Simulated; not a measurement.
# C₂H₈NO₂Y: single points with varied inputs, part 2 of 2

Gaussian basis; the settings change from run to run.

**8. B2PLYP/x2c-TZVPPall**

Set apart from the defaults: charge -1, multiplicity 2, the search for lower states set to full.

Input file in.yaml:

```yaml
crystal:
  periodic: [false, false, false]
  atoms:
    - {symbol: C, position_ang: [0.467985, -0.288099, 1.712580]}
    - {symbol: N, position_ang: [0.226266, -0.382760, 0.294809]}
    - {symbol: C, position_ang: [0.680062, -1.648985, -0.223140]}
    - {symbol: Y, position_ang: [-0.688607, 1.159586, -0.891569]}
    - {symbol: O, position_ang: [-1.226159, 2.844864, 0.112207]}
    - {symbol: O, position_ang: [-0.900972, 0.743652, -2.871071]}
    - {symbol: H, position_ang: [1.538880, -0.378783, 1.959702]}
    - {symbol: H, position_ang: [-0.052354, -1.079238, 2.277785]}
    - {symbol: H, position_ang: [0.123111, 0.674251, 2.106299]}
    - {symbol: H, position_ang: [0.496413, -1.721102, -1.300737]}
    - {symbol: H, position_ang: [0.169326, -2.501782, 0.254344]}
    - {symbol: H, position_ang: [1.760547, -1.801354, -0.063676]}
    - {symbol: H, position_ang: [-1.528921, 3.685935, 0.439985]}
    - {symbol: H, position_ang: [-1.065587, 0.693795, -3.807518]}
basis:
  gaussian: {orbitals: x2c-TZVPPall}
total_charge: -1
magnetization: {spin_polarized: true, initial_magnetization: 1}
hamiltonian: {xc: {name: B2PLYP}}
scf: {lower_state_search: full}
```

Launch:

```bash
$ dft run in.yaml --threads 2 --pin off --events-out ev --progress --plain --max-ram 20480MiB --backend cuda --devices 0, --max-vram 18GiB
```

The program printed:

```text
Functional definition: B2PLYP
  name "B2PLYP"
  cite "Grimme, J. Chem. Phys. 124, 034108 (2006) doi:10.1063/1.2148954"
  cite "Becke, Phys. Rev. A 38, 3098 (1988) doi:10.1103/PhysRevA.38.3098"
  cite "Lee, Yang & Parr, Phys. Rev. B 37, 785 (1988) doi:10.1103/PhysRevB.37.785"
  parameter a = 0.53
  parameter c = 0.27
  exchange = (1 - a)*b88_x + a*exact_x
  correlation = (1 - c)*lyp_c + c*(mp2_os + mp2_ss)
2142 factors; integrals over basis functions are off by at most 1.3e-3 eV
mean field evaluation 1: about -99873.2721 eV, gradient 4.9e1 eV
mean field evaluation 2: about -99873.3546 eV, gradient 4.9e1 eV
mean field evaluation 4: about -99882.5750 eV, gradient 5.1e0 eV
mean field evaluation 8: about -99882.7180 eV, gradient 7.3e-1 eV
mean field evaluation 16: about -99882.7234 eV, gradient 7.7e-3 eV
mean field evaluation 32: about -99817.7299 eV, gradient 1.2e2 eV
mean field evaluation 64: about -99882.7234 eV, gradient 6.8e-6 eV
mean field evaluation 96: about -99874.9179 eV, gradient 4.8e1 eV
mean field evaluation 128: about -99882.5807 eV, gradient 1.2e0 eV
mean field evaluation 160: about -99882.7156 eV, gradient 5.8e-1 eV
mean field evaluation 192: about -99882.7231 eV, gradient 1.4e-1 eV
mean field -99882.72340062 eV, -3670.6223820313 hartree, gradient 4.3e-6 eV, S^2 0.751715; 6 other end points of the search recorded, 0 dependent functions left out
19 core orbitals not correlated: weight in the atoms' cores, before any rotation towards them, 1.000 or more for the frozen orbitals, at most 0.000 for the correlated occupied ones
reference -99882.72362048 eV, -3670.6223901108 hartree; 23, 22 occupied and 304, 305 virtual orbitals, 2142 factors
second order -44.49785480 eV of doubles, -0.00000000 eV of singles
Total energy: -99894.73804127 eV, -3671.0639119314 hartree
Relativity: scalar
```

Wall time 15 s (1 × H100 (card shared with other runs) with 2 threads of AMD EPYC 7R13, shared host); peak host memory 1.6 GiB.

⟨S²⟩ 0.752.

**9. SPW92/def2-mTZVPP**

Changes to in.yaml since step 8:

```diff
@@ -18,6 +18,4 @@
 basis:
-  gaussian: {orbitals: x2c-TZVPPall}
-total_charge: -1
-magnetization: {spin_polarized: true, initial_magnetization: 1}
-hamiltonian: {xc: {name: B2PLYP}}
-scf: {lower_state_search: full}
+  gaussian: {orbitals: def2-mTZVPP}
+hamiltonian: {xc: {name: SPW92}}
+output: {forces: true}
```

Launch:

```bash
$ dft run in.yaml --threads 2 --pin off --events-out ev --progress --plain --max-ram 20480MiB --backend cpu
```

The program printed:

```text
Functional definition: SPW92
  name "SPW92"
  cite "Dirac, Proc. Camb. Phil. Soc. 26, 376 (1930) doi:10.1017/S0305004100016108"
  cite "Slater, Phys. Rev. 81, 385 (1951) doi:10.1103/PhysRev.81.385"
  cite "Perdew & Wang, Phys. Rev. B 45, 13244 (1992) doi:10.1103/PhysRevB.45.13244"
  exchange = slater_x
  correlation = pw_c
1624 factors; their error is unknown
mean field evaluation 1: about -8741.2378 eV, gradient 1.3e2 eV
mean field evaluation 2: about -8460.5684 eV, gradient 3.3e2 eV
mean field evaluation 4: about -8771.1513 eV, gradient 2.9e1 eV
mean field evaluation 8: about -8773.1011 eV, gradient 4.4e-1 eV
mean field evaluation 16: about -8773.0752 eV, gradient 2.1e-3 eV
mean field -8773.07519246 eV, -322.4045667190 hartree, gradient 6.6e-5 eV, S^2 0.000000; 0 other end points of the search recorded, 0 dependent functions left out
the calculation of the forces begins
reference -8773.07527251 eV, -322.4045696609 hartree; 27, 27 occupied and 156, 156 virtual orbitals, 1624 factors
Total energy: -8773.07527251 eV, -322.4045696609 hartree
Atom 0 at     0.467985    -0.288099     1.712580 Å, force    -0.093865    -0.015130    -0.505008 eV/Å
Atom 1 at     0.226266    -0.382760     0.294809 Å, force     0.048907    -0.082527     0.062451 eV/Å
Atom 2 at     0.680062    -1.648985    -0.223140 Å, force    -0.167674     0.455618     0.165914 eV/Å
Atom 3 at    -0.688607     1.159586    -0.891569 Å, force     0.031992    -0.053366     0.043218 eV/Å
Atom 4 at    -1.226159     2.844864     0.112207 Å, force     0.255469    -0.655348    -0.156328 eV/Å
Atom 5 at    -0.900972     0.743652    -2.871071 Å, force     0.162001    -0.052090     0.698454 eV/Å
Atom 6 at     1.538880    -0.378783     1.959702 Å, force     0.326625    -0.038466     0.042155 eV/Å
Atom 7 at    -0.052354    -1.079238     2.277785 Å, force    -0.161949    -0.253242     0.139627 eV/Å
Atom 8 at     0.123111     0.674251     2.106299 Å, force    -0.117403     0.312986     0.102044 eV/Å
Atom 9 at     0.496413    -1.721102    -1.300737 Å, force    -0.068678     0.000803    -0.342277 eV/Å
Atom 10 at     0.169326    -2.501782     0.254344 Å, force    -0.165132    -0.233994     0.167322 eV/Å
Atom 11 at     1.760547    -1.801354    -0.063676 Å, force     0.323929    -0.019039     0.069514 eV/Å
Atom 12 at    -1.528921     3.685935     0.439985 Å, force    -0.236728     0.636468     0.209654 eV/Å
Atom 13 at    -1.065587     0.693795    -3.807518 Å, force    -0.137493    -0.002672    -0.696740 eV/Å
Dipole moment:    -0.067379     0.112312    -0.086799 e Å
```

Wall time 2.5 s (2 threads of AMD EPYC 7R13, shared host).

Largest force 0.721 eV/Å, dipole 0.75 D.

**10. PBE0/STO-3G**

Options: the search for lower states set to full.

Changes to in.yaml since step 9:

```diff
@@ -18,4 +18,5 @@
 basis:
-  gaussian: {orbitals: def2-mTZVPP}
-hamiltonian: {xc: {name: SPW92}}
+  gaussian: {orbitals: STO-3G}
+hamiltonian: {xc: {name: PBE0}}
+scf: {lower_state_search: full}
 output: {forces: true}
```

Launched as before.

The program printed:

```text
Functional definition: PBE0
  name "PBE0"
  cite "Adamo & Barone, J. Chem. Phys. 110, 6158 (1999) doi:10.1063/1.478522"
  cite "Perdew, Burke & Ernzerhof, Phys. Rev. Lett. 77, 3865 (1996) doi:10.1103/PhysRevLett.77.3865"
  parent pbe
  parameter a = 0.25
  parameter kappa = 0.804
  parameter beta = 0.06672455060314922
  exchange = (1 - a)*pbe_x(kappa = kappa, mu = beta*pi^2/3) + a*exact_x
  correlation = pbe_c(beta = beta)
788 factors; integrals over basis functions are off by at most 1.2e-4 eV
mean field evaluation 1: about -97445.9333 eV, gradient 2.5e1 eV
mean field evaluation 2: about -97445.8917 eV, gradient 2.5e1 eV
mean field evaluation 4: about -97447.6660 eV, gradient 3.8e0 eV
mean field evaluation 8: about -97447.7206 eV, gradient 1.1e-1 eV
mean field evaluation 16: about -97390.5267 eV, gradient 1.7e2 eV
mean field evaluation 32: about -97447.7207 eV, gradient 9.3e-5 eV
mean field evaluation 64: about -97447.7207 eV, gradient 1.3e-5 eV
mean field -97447.72067867 eV, -3581.1376825039 hartree, gradient 7.9e-5 eV, S^2 0.000000; 3 other end points of the search recorded, 0 dependent functions left out
the calculation of the forces begins
reference -97447.72070737 eV, -3581.1376835585 hartree; 41, 41 occupied and 19, 19 virtual orbitals, 788 factors
Total energy: -97447.72070737 eV, -3581.1376835585 hartree
Atom 0 at     0.467985    -0.288099     1.712580 Å, force     0.374931    -0.079194     1.697598 eV/Å
Atom 1 at     0.226266    -0.382760     0.294809 Å, force    -0.612941     1.032396    -0.793450 eV/Å
Atom 2 at     0.680062    -1.648985    -0.223140 Å, force     0.607014    -1.574732    -0.428104 eV/Å
Atom 3 at    -0.688607     1.159586    -0.891569 Å, force    -0.904304     1.527549    -1.172643 eV/Å
Atom 4 at    -1.226159     2.844864     0.112207 Å, force     1.312457    -3.769549    -1.691097 eV/Å
Atom 5 at    -0.900972     0.743652    -2.871071 Å, force     0.662989     0.424861     4.261145 eV/Å
Atom 6 at     1.538880    -0.378783     1.959702 Å, force     0.232696    -0.030077     0.074366 eV/Å
Atom 7 at    -0.052354    -1.079238     2.277785 Å, force    -0.099382    -0.175863     0.140589 eV/Å
Atom 8 at     0.123111     0.674251     2.106299 Å, force    -0.117149     0.260176    -0.012194 eV/Å
Atom 9 at     0.496413    -1.721102    -1.300737 Å, force    -0.090330     0.089673    -0.255216 eV/Å
Atom 10 at     0.169326    -2.501782     0.254344 Å, force    -0.095498    -0.201875     0.104065 eV/Å
Atom 11 at     1.760547    -1.801354    -0.063676 Å, force     0.237113    -0.055786     0.037404 eV/Å
Atom 12 at    -1.528921     3.685935     0.439985 Å, force    -0.987968     2.786680     1.162051 eV/Å
Atom 13 at    -1.065587     0.693795    -3.807518 Å, force    -0.519627    -0.234259    -3.124515 eV/Å
Dipole moment:    -0.136514     0.229160    -0.176664 e Å
```

Run time: 3.9 s. Hardware: 2 threads of AMD EPYC 7R13, shared host.

Largest force 4.335 eV/Å, dipole 1.54 D.

**11. All runs side by side**

```csv
level,charge,multiplicity,geometry,functions,energy (eV),time
B2GP-PLYP/STO-3G,-1,2,relaxed,60,-97431.476,43 s
RPBE/x2c-TZVPPall,0,1,relaxed,346,-99910.938,2.7 s
CAM-B3LYP/def2-SVP,0,1,"relaxed, point charge",141,-8825.491,4.4 s
MP2/STO-3G,0,1,relaxed,60,-97386.810,2.4 s
B2GP-PLYP/def2-TZVPD,0,1,shaken,303,-8825.512,3.7 s
rPW86-PBE/def2-SVPD,-1,2,relaxed,204,-8852.866,27 s
B2PLYP/x2c-TZVPPall,-1,2,relaxed,346,-99894.738,15 s
SPW92/def2-mTZVPP,0,1,relaxed,183,-8773.075,2.5 s
PBE0/STO-3G,0,1,relaxed,60,-97447.721,3.9 s
```

**12. Results**

What follows sums up all 2 parts.

| quantity | value |
| --- | --- |
| runs | 9 |
| quickest | MP2/STO-3G, 2.4 s |
| slowest | B2GP-PLYP/STO-3G, 43 s |
| spread of total energies, same state and geometry | 91137.9 eV |
| dipole, same state and geometry | 0.75 to 1.57 D |

B2GP-PLYP/STO-3G took 18 times as long as MP2/STO-3G. The jobs differ in tasks and options as well as level. The totals spread over 91138 eV; they can't be compared across methods or bases. Some of these runs are scalar-relativistic and others not, which shifts the totals of all-electron atoms past neon by eV; core potentials, where a basis has them, take the core out of the total altogether. At the PBE0-D4/def2-TZVP geometry and in the same state, runs without warnings or point charges leave forces up to 4.79 eV/Å (MP2/STO-3G), against 17.2 eV/Å where the atoms were moved. At that geometry and state the dipole changes by 108 % between the lowest and highest value.
